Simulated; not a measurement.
# GaP (P6_3mc): relaxation of cell and atoms with HSE03

Aim: the relaxation of cell and atoms of GaP with HSE03.

Everything below comes from runs of the program. Logs are shortened: lines on timing, memory, paths and dates and some standing lists are left out, and cuts for length are marked.

### Step 1. The crystal as given

Symmetry: P6_3mc, No. 186, hexagonal system. Conventional cell: a = 3.842 Å, b = 3.842 Å, c = 6.333 Å, α = 90.00°, β = 90.00°, γ = 120.00°. Ga (site symmetry 3m) has 4 P at 2.36 to 2.37 Å as nearest neighbours. P (site symmetry 3m) has 4 Ga at 2.36 to 2.37 Å as nearest neighbours.

Measurements of this composition are mostly on another form, of space group No. 216.

### Step 2. Relaxation of cell and atoms, HSE03

input.yaml reads:

```yaml
crystal:
  lattice:
    - [3.8417188846, 0.0, 0.0]
    - [-1.9208594423, 3.3270261483, 0.0]
    - [0.0, 0.0, 6.33293273]
  atoms:
    - { symbol: Ga, position: [0.3333333333, 0.6666666667, 5.449e-05] }
    - { symbol: Ga, position: [0.6666666667, 0.3333333333, 0.50005449] }
    - { symbol: P, position: [0.3333333333, 0.6666666667, 0.37394551] }
    - { symbol: P, position: [0.6666666667, 0.3333333333, 0.87394551] }
hamiltonian:
  xc: { exchange: pbe, correlation: pbe, exx: { coeff: 0.25, omega: 0.3 } }
  pseudopotentials: { kind: paw }
kpoints:
  mp_grid: { grid: [4, 4, 2] }
scf:
  occupations: { method: fermi_dirac, width: 0.05 }
output:
  forces: true
  stress: true
relax:
  f_tol: 0.01
  max_steps: 40
  cell: { stress_tol: 0.05 }
```

Potentials or basis: built-in PAW.

The run is started by

```bash
$ dft run input.yaml --threads 2 --pin off --max-ram 5632MiB --backend cpu --events-out ev --progress --plain --runs-dir out
```

The log of the run:

```text
Warning: RAYON_NUM_THREADS=2 ignored (pool sized by the plan → 2); use --threads N
Engine: dft, aarch64-unknown-linux-gnu
Pseudopotentials: kind: paw
Pseudopotential: Ga, paw, valence charge 13, recommended cutoff 420 eV (normal), Ga.paw
Pseudopotential: P, paw, valence charge 5, recommended cutoff 420 eV (normal), P.paw
Functional definition: unnamed
  parameter a_1 = 0.25
  parameter omega_1 = 0.3/angstrom
  exchange = pbe_x + (-a_1)*pbe_x_sr(omega_1) + a_1*exact_x_sr(omega_1)
  correlation = pbe_c
Crystal: 4 atoms, lattice volume = 80.944 Å³
Basis set: ecut = 420 eV, 1581 PW (Γ), exchange–correlation on 54×54×90 points (8 copies of the dense FFT grid, shifted against one another)
Bands: 22, of which v1, the nominal top of the filled ones, is band 18 counted from 1 (17 counted from 0)
Symmetry: 12 space group operations
Space group: P63mc (ITA 186), of the structure as read, at distance tolerance 4.3e-5 Å
k-points: 8 of 32
Non-local potential: Ga, projectors of the file, l = 0: 2, l = 1: 2, l = 2: 3, l = 3: 1
Non-local potential: P, projectors of the file, l = 0: 2, l = 1: 2, l = 2: 2
PAW form: soft (Blöchl's): semilocal exchange-correlation on the pseudo side does not see the compensation charge
PAW frozen core: Ga, regenerated for the run's functional, and the local potential with it (the file was generated under x = pbe(κ = 0.804, μ = 0.2195149727645171), c = pbe(β = 0.06672455060314922))
PAW frozen core: P, regenerated for the run's functional, and the local potential with it (the file was generated under x = pbe(κ = 0.804, μ = 0.2195149727645171), c = pbe(β = 0.06672455060314922))
PAW one-centre angular grid: Ga, 590 points (default); XC on 64 Gauss nodes
PAW one-centre angular grid: P, 110 points (default); XC on 64 Gauss nodes
Initial density: superposition of atomic densities (neutral atoms: chi_scale 0, normalization atom), corrected by the library's trained network
Initial wavefunctions: pseudopotential atomic-orbital guess
Functional: x = pbe(κ = 0.804, μ = 0.2195149727645171), c = pbe(β = 0.06672455060314922), warm-up for x = pbe(κ = 0.804, μ = 0.2195149727645171) + 0.25 (exact − pbe) at short range (hse, ω = 0.3 Å⁻¹), c = pbe(β = 0.06672455060314922)
SCF iter   1: F=—  HF=-9078.924649 eV  |F-HF|=—  |Δ(HF+E_count)|=         —  Δρ=1.62e-3  dr2=1.59e-3  ethr=1.77e-3  ⟨swp⟩=6.8  Hψ=767  notcnv=0
preconditioner: auto → none  [insulator: Δε(μ)=1.354 eV  Ē_g=13.935 eV  σ=0.050 eV  W_gap=1.00  n_scr=22 (ndim 8)  ℏωp=24.8 eV  f_vac=0.022  D(μ)=0.00/eV (n_scr^D=0)]
SCF iter   2: F=—  HF=-9078.925303 eV  |F-HF|=—  |Δ(HF+E_count)|=   6.54e-4  Δρ=6.85e-4  dr2=2.41e-4  ethr=4.41e-6  ⟨swp⟩=4.5  Hψ=586  notcnv=0
SCF iter   3: F=—  HF=-9078.925372 eV  |F-HF|=—  |Δ(HF+E_count)|=   6.88e-5  Δρ=3.24e-4  dr2=4.54e-5  ethr=6.70e-7  ⟨swp⟩=3.0  Hψ=420  notcnv=0
iter 4 solved again at ethr=5.13e-9 eV; its pass at ethr=1.26e-7 eV (dr2=1.85e-6 eV) is discarded
SCF iter   4: F=—  HF=-9078.925402 eV  |F-HF|=—  |Δ(HF+E_count)|=   2.99e-5  Δρ=6.23e-5  dr2=1.90e-6  ethr=5.13e-9  ⟨swp⟩=2.9  Hψ=783  notcnv=0
SCF iter   5: F=—  HF=-9078.925402 eV  |F-HF|=—  |Δ(HF+E_count)|=   6.46e-7  Δρ=1.61e-5  dr2=1.43e-7  ethr=5.13e-9  ⟨swp⟩=3.0  Hψ=462  notcnv=0
SCF iter   6: F=—  HF=-9078.925403 eV  |F-HF|=—  |Δ(HF+E_count)|=   2.50e-7  Δρ=2.25e-6  dr2=4.03e-9  ethr=3.98e-10  ⟨swp⟩=3.0  Hψ=384  notcnv=0
SCF iter   7: F=—  HF=-9078.925403 eV  |F-HF|=—  |Δ(HF+E_count)|=   7.35e-9  Δρ=6.36e-7  dr2=2.73e-10  ethr=1.12e-11  ⟨swp⟩=4.1  Hψ=462  notcnv=0
SCF iter   8: F=-9078.925403 eV  HF=-9078.925403 eV  |F-HF|=2.00e-11  |Δ(HF+E_count)|=  1.46e-10  Δρ=1.68e-7  dr2=2.78e-11  ethr=1.00e-12  ⟨swp⟩=3.2  Hψ=411  notcnv=0
SCF 1 converged in 8 iterations: F = -9078.925403 eV  dr2 = 2.78e-11
Initial density: handed on by an earlier stage of this run
Initial wavefunctions: those handed on with the density
Functional: x = pbe(κ = 0.804, μ = 0.2195149727645171) + 0.25 (exact − pbe) at short range (hse, ω = 0.3 Å⁻¹), c = pbe(β = 0.06672455060314922)
Exchange kernel: α = 0.2500, screened, ω = 0.3000 Å⁻¹, Wigner–Seitz truncation, v(0) = 501.7899 eV·Å³, q-mesh 4×4×2, nearest image of the exchange supercell L = 12.67 Å, pair-density grid 18×18×30, without the augmentation charges, whose exchange is taken in its separable form by FFT convolution over the k-point mesh (sized by the pseudopotential files, 24×24×45 at the most), smooth part of the exact exchange by density-matrix convolution
Frozen-core exchange: fock
iter 1 solved again at ethr=6.77e-5 eV; its pass at ethr=1.00e-1 eV (dr2=2.44e-2 eV) is discarded
SCF iter   1: F=—  HF=-9081.007237 eV  |F-HF|=—  |Δ(HF+E_count)|=         —  Δρ=1.28e-2  dr2=5.51e-2  ethr=6.77e-5  ⟨swp⟩=4.6  Hψ=1022  notcnv=0
eigensolver tolerance schedule calibrated: the retry pair's looser diagonalisation under-reported the residual by θ = 0.51 (0.16/decade); ethr = c·dr2/N_el runs at the constant in force after the calibration composes with the one it found (an armed cap, an earlier calibration), c = 3.8e-2
[... 144 lines left out ...]
hybrid outer 3: dexx = +2.004e-11 eV, tail = 1.11e-11 eV, Δε = 1.64e-6 eV (about 1.82e-7 eV left of the loop's levels), ΔF = 4.82e-4 eV/Å (tail 2.47e-4)
relax step   4: F+E_penalty+E_count = -9080.99483567 eV  Δ(F+E_penalty+E_count) = -8.990e-6 eV  max|allowed force component| = 3.801e-3 eV/Å  Δτ_max = 0.0007 Å  P = +0.001 GPa  Ω = 82.041 Å³  energy of the carried Pulay correction = -4.652e-4 eV  (15 SCF iters, accepted)
Exchange kernel: α = 0.2500, screened, ω = 0.3000 Å⁻¹, Wigner–Seitz truncation, v(0) = 501.8081 eV·Å³, q-mesh 4×4×2, nearest image of the exchange supercell L = 12.67 Å, pair-density grid 18×18×30, without the augmentation charges, whose exchange is taken in its separable form by FFT convolution over the k-point mesh (sized by the pseudopotential files, 24×24×45 at the most), smooth part of the exact exchange by density-matrix convolution
Frozen-core exchange: fock
iter 1 solved again at ethr=3.98e-9 eV; its pass at ethr=1.00e-1 eV (dr2=1.43e-6 eV) is discarded
SCF iter   1: F=—  HF=-9080.994497 eV  |F-HF|=—  |Δ(HF+E_count)|=         —  Δρ=2.89e-4  dr2=1.75e-6  ethr=3.98e-9  ⟨swp⟩=19.2  Hψ=1412  notcnv=9
preconditioner: auto → none  [insulator: Δε(μ)=1.910 eV  Ē_g=16.667 eV  σ=0.050 eV  W_gap=1.00  n_scr=22 (ndim 8)  ℏωp=24.6 eV  f_vac=0.026  D(μ)=0.00/eV (n_scr^D=0)]
SCF iter   2: F=—  HF=-9080.995148 eV  |F-HF|=—  |Δ(HF+E_count)|=   6.52e-4  Δρ=1.45e-4  dr2=5.89e-7  ethr=3.98e-9  ⟨swp⟩=3.0  Hψ=372  notcnv=0
iter 3 solved again at ethr=4.13e-11 eV; its pass at ethr=1.20e-9 eV (dr2=1.49e-8 eV) is discarded
SCF iter   3: F=—  HF=-9080.995358 eV  |F-HF|=—  |Δ(HF+E_count)|=   2.10e-4  Δρ=2.06e-5  dr2=1.69e-8  ethr=4.13e-11  ⟨swp⟩=3.6  Hψ=834  notcnv=0  defer=3
SCF iter   4: F=—  HF=-9080.995362 eV  |F-HF|=—  |Δ(HF+E_count)|=   4.28e-6  Δρ=9.32e-7  dr2=3.05e-10  ethr=4.13e-11  ⟨swp⟩=4.8  Hψ=553  notcnv=0  defer=23
SCF iter   5: F=—  HF=-9080.995362 eV  |F-HF|=—  |Δ(HF+E_count)|=   1.98e-8  Δρ=1.57e-6  dr2=1.51e-10  ethr=1.00e-12  ⟨swp⟩=4.1  Hψ=552  notcnv=0
SCF iter   6: F=-9080.995366 eV  HF=-9080.995362 eV  |F-HF|=3.12e-6  |Δ(HF+E_count)|=   2.26e-8  Δρ=1.90e-7  dr2=2.57e-11  ethr=1.00e-12  ⟨swp⟩=2.9  Hψ=334  notcnv=0
SCF 14 converged in 6 iterations: F = -9080.995366 eV  dr2 = 2.57e-11
  Residual-converged pass: ⟨swp⟩=4.0  Hψ=483  notcnv=0  max |occ|·‖R‖ = 1.2e-7 eV (tolerance 1.3e-7 eV)  dr2=3.34e-11  dr2_onsite=2.72e-11  max |Δocc| = 5.4e-15
hybrid outer 1: dexx = +2.914e-7 eV, tail = 5.14e-9 eV
Exchange kernel: α = 0.2500, screened, ω = 0.3000 Å⁻¹, Wigner–Seitz truncation, v(0) = 501.8081 eV·Å³, q-mesh 4×4×2, nearest image of the exchange supercell L = 12.67 Å, pair-density grid 18×18×30, without the augmentation charges, whose exchange is taken in its separable form by FFT convolution over the k-point mesh (sized by the pseudopotential files, 24×24×45 at the most), smooth part of the exact exchange by density-matrix convolution
Frozen-core exchange: fock
SCF iter   1: F=—  HF=-9080.995366 eV  |F-HF|=—  |Δ(HF+E_count)|=         —  Δρ=9.92e-7  dr2=4.71e-10  ethr=7.14e-11  ⟨swp⟩=13.1  Hψ=658  notcnv=0
preconditioner: auto → none  [insulator: Δε(μ)=1.910 eV  Ē_g=16.121 eV  σ=0.050 eV  W_gap=1.00  n_scr=22 (ndim 8)  ℏωp=24.6 eV  f_vac=0.026  D(μ)=0.00/eV (n_scr^D=0)]
SCF iter   2: F=—  HF=-9080.995366 eV  |F-HF|=—  |Δ(HF+E_count)|=   2.17e-9  Δρ=5.03e-7  dr2=8.12e-11  ethr=1.00e-12  ⟨swp⟩=4.0  Hψ=494  notcnv=0
Mixer restart at iter 2: flushing history
SCF iter   3: F=-9080.995366 eV  HF=-9080.995366 eV  |F-HF|=6.73e-11  |Δ(HF+E_count)|=   2.47e-9  Δρ=1.47e-7  dr2=1.03e-11  ethr=1.00e-12  ⟨swp⟩=3.6  Hψ=356  notcnv=0
SCF 15 converged in 3 iterations: F = -9080.995366 eV  dr2 = 1.03e-11
  Residual-converged pass: ⟨swp⟩=3.9  Hψ=483  notcnv=0  max |occ|·‖R‖ = 1.3e-7 eV (tolerance 1.3e-7 eV)  dr2=1.36e-11  dr2_onsite=3.98e-12  max |Δocc| = 1.0e-13
hybrid outer 2: dexx = +1.345e-10 eV, tail = 2.75e-11 eV, Δε = 4.10e-5 eV (about 7.38e-6 eV left of the loop's levels), ΔF = 8.00e-6 eV/Å (tail 3.20e-5)
relax step   5: F+E_penalty+E_count = -9080.99536576 eV  Δ(F+E_penalty+E_count) = -5.301e-4 eV  max|allowed force component| = 3.850e-3 eV/Å  Δτ_max = 0.0000 Å  P = +0.001 GPa  Ω = 82.041 Å³  stress off target by 2.03e-2 GPa  SCF on the basis re-selected at this cell (its energy is not comparable with the rows above)  (9 SCF iters)
basis re-selected at this cell: Δ(F+E_penalty+E_count) = -5.301e-4 eV, ΔP = -0.000 GPa vs the last step (what re-selecting the basis moved, of the pressure what is left beyond the Pulay correction that the steps carried, after the strain that the cell walked since its last selection, with what the two solves' SCF thresholds leave and, on support functions, any second-order correction that the steps lacked; it is no measure of the basis error at this ecutwfc). This SCF's stress stands 2.03e-2 GPa from its target on what of the cell is left free (relax.cell.stress_tol is 5.00e-2 GPa) and its largest allowed force component is 3.85e-3 eV/Å (relax.f_tol is 1.00e-2 eV/Å): within both
hybrid SCF converged: 2 outer / 9 inner (+0 warm-up), last move |dexx| = 1.35e-10 eV, tail = 2.75e-11 eV
Stability not checked: this state was not tested for a lower state beside it, because the functional holds exact exchange (a hybrid, or Hartree-Fock), whose exchange loop this test does not read (fock_operator; see scf.lower_state_search)
Free energy (F): -9080.995366 eV
Frozen-core exchange: fock
Harris-Foulkes:  -9080.995366 eV  (|F-HF|=6.73e-11)
Internal energy: -9080.995366 eV  (E = F + TS)
E sigma→0 (E₀):  -9080.995366 eV
Fermi energy:    7.651315 eV
--- Per-component energies (eV) ---
  E_band       = -189.594618
  E_kinetic    = 370.266621
  E_local      = -4431.665451  (includes V_loc(G=0)·N_el)
  E_nonlocal   = 920.238581
  E_hartree    = 2054.972421
  E_xc         = -215.048372
  E_vxc        = -194.488203  (∫ρ·V_xc dr)
  E_exx        = -106.316396  (= α·E_x^exact, valence–valence)
  E_paw        = -5062.432922  (= ΣΔE_a)
  E_vpaw       = -751.258061  (= ΣTr[D̂ρ^β])
  E_aug_tail   = -0.000214  (compensation charges beyond the density's cutoff)
  E_ewald      = -2611.047079
  E_core_change = 0.037442  (= ΣΔE_core)
  E_smearing   = -0.000000  (= −TS)
  E_closure    = 0.000003  (closes the sum)
  Σ components = -9080.995366   (vs F -9080.995366, Δ=-1.82e-12)
--- Forces (eV/Å), atoms counted from 1 ---
  atom   1  Ga     0.00000000    -0.00000000    -0.00384954
  atom   2  Ga     0.00000000     0.00000000    -0.00384954
  atom   3  P     -0.00000000    -0.00000000     0.00384973
  atom   4  P      0.00000000     0.00000000     0.00384973
  max |Σ_I F_I| component: 3.78e-7 eV/Å
--- Stress (GPa, compression-positive) ---
       -0.008748       0.000000      -0.000000
       -0.000000      -0.008748       0.000000
       -0.000000       0.000000       0.020274
  P = ⅓ Tr σ = 0.0009 GPa (0.009 kbar)
--- Band table (eV; the first three rows and the last of 8) ---
  k-point 0: bands = ["-10.4736", "-10.4191", "-10.4113", "-10.4113", "-10.3974", "-10.3974", "-10.3292", "-10.3292", "-10.3125", "-10.3125", "-6.9790", "-4.7876", "-0.4683", "5.3355", "5.3355", "6.5549", "6.6824", "6.6824", "8.5922", "9.2428"]
  k-point 1: bands = ["-10.4461", "-10.4461", "-10.4051", "-10.4051", "-10.4051", "-10.4051", "-10.3201", "-10.3201", "-10.3201", "-10.3201", "-6.1575", "-6.1575", "2.5068", "2.5068", "5.9241", "5.9241", "5.9241", "5.9241", "9.4357", "9.4357"]
  k-point 2: bands = ["-10.4865", "-10.4421", "-10.4059", "-10.3992", "-10.3819", "-10.3807", "-10.3356", "-10.3254", "-10.3214", "-10.3078", "-6.2462", "-4.2248", "-0.2027", "2.5194", "3.4052", "4.4040", "5.6446", "5.9828", "9.2607", "10.4921"]
  k-point 7: bands = ["-10.4788", "-10.4788", "-10.3855", "-10.3855", "-10.3794", "-10.3794", "-10.3284", "-10.3284", "-10.3164", "-10.3164", "-4.4354", "-4.4354", "0.0045", "0.0045", "3.1271", "3.1271", "4.6869", "4.6869", "9.9886", "9.9886"]
  guard bands above this table: 2 of the run's 22 bands. The solve was not asked for them (output.publish_guard_bands: true or output.eigenvalues: true publishes all)
--- Relaxed structure (4 steps of the walk, 4 accepted, 1 SCFs on fresh bases) ---
  F+E_penalty+E_count = -9080.99536576 eV   max|allowed force component| = 3.850e-3 eV/Å   (the final SCF, on the basis selected at the relaxed cell)
  cell:  # Å, volume = 82.0413 Å³
    - [3.8675752555066985, 0.0, -4.418595969314652e-34]
    - [-1.9337876277533492, 3.349418422316892, 2.209297984657326e-34]
    - [9.633536503303196e-34, 3.7594288793378326e-34, 6.333214027696114]
  atoms:
    - { symbol: Ga, position: [0.33333333333333326, 0.6666666666666665, -0.00039399901525323175] }
    - { symbol: Ga, position: [0.6666666666666665, 0.33333333333333326, 0.4996060009847466] }
    - { symbol: P, position: [0.33333333333333326, 0.6666666666666665, 0.37439399901525305] }
    - { symbol: P, position: [0.6666666666666665, 0.33333333333333326, 0.8743939990152532] }
```

Run time: 54 s. Hardware: 2 threads of Arm Neoverse V2, shared host; peak memory 0.81 GiB.

What came out:

- Free energy: -9080.9954 eV
- Relaxed volume: 20.51 Å³/atom
- Relaxed cell: a = 3.868 Å, b = 3.868 Å, c = 6.333 Å, α = 90.00°, β = 90.00°, γ = 120.00°
- Space group after relaxing (to 0.05 Å): P6_3mc (No. 186)
- Energy gained by relaxing: 1.3 meV/atom
- Ionic steps: 5
- Pressure after relaxing: 0.0 GPa
- Largest force after relaxing: 0.004 eV/Å
- Band gap on the k mesh: 1.91 eV, direct

Forces in eV/Å, atoms in the order of the input:
```
Ga   0.000  0.000 -0.004
Ga   0.000  0.000 -0.004
P    0.000  0.000  0.004
P    0.000  0.000  0.004
```

The path:
| step | energy change (eV) | largest force (eV/Å) | volume (Å³) |
| --- | --- | --- | --- |
| 1 | 0.0000 | 0.0019 | 80.94 |
| 2 | -0.0042 | 0.0339 | 81.78 |
| 3 | -0.0048 | 0.0112 | 82.04 |
| 4 | -0.0048 | 0.0038 | 82.04 |
| 5 | -0.0053 | 0.0039 | 82.04 |

Final structure:
```yaml
crystal:
  lattice:
    - [3.86758, 0.00000, 0.00000]
    - [-1.93379, 3.34942, 0.00000]
    - [0.00000, 0.00000, 6.33321]
  atoms:
    - { symbol: Ga, position: [0.33333, 0.66667, 0.99961] }
    - { symbol: Ga, position: [0.66667, 0.33333, 0.49961] }
    - { symbol: P, position: [0.33333, 0.66667, 0.37439] }
    - { symbol: P, position: [0.66667, 0.33333, 0.87439] }
```

Levels at points of the mesh, in eV from the valence-band top:
| k point | band 14 | band 15 | band 16 | band 17 | band 18 | band 19 | band 20 |
| --- | --- | --- | --- | --- | --- | --- | --- |
| (0.00, 0.00, 0.00) | -1.35 | -1.35 | -0.13 | 0.00 | 0.00 | 1.91 | 2.56 |
| (0.00, 0.00, -0.50) | -4.18 | -0.76 | -0.76 | -0.76 | -0.76 | 2.75 | 2.75 |
| (0.00, -0.50, 0.00) | -5.99 | -4.41 | -2.93 | -2.54 | -1.27 | 2.05 | 3.57 |
| (0.00, -0.50, -0.50) | -7.13 | -2.24 | -2.24 | -2.23 | -2.23 | 2.29 | 2.29 |

Caveat: the k mesh is coarse (spacing up to 0.50 Å⁻¹), so the values aren't converged, least of all with exact exchange; the plane-wave basis is chosen anew once the cell has moved, so the energies of steps on either side of that aren't comparable; the PAW data sets come from PBE, with cores solved anew for the run's functional, which leaves a small shift of forces and pressure.
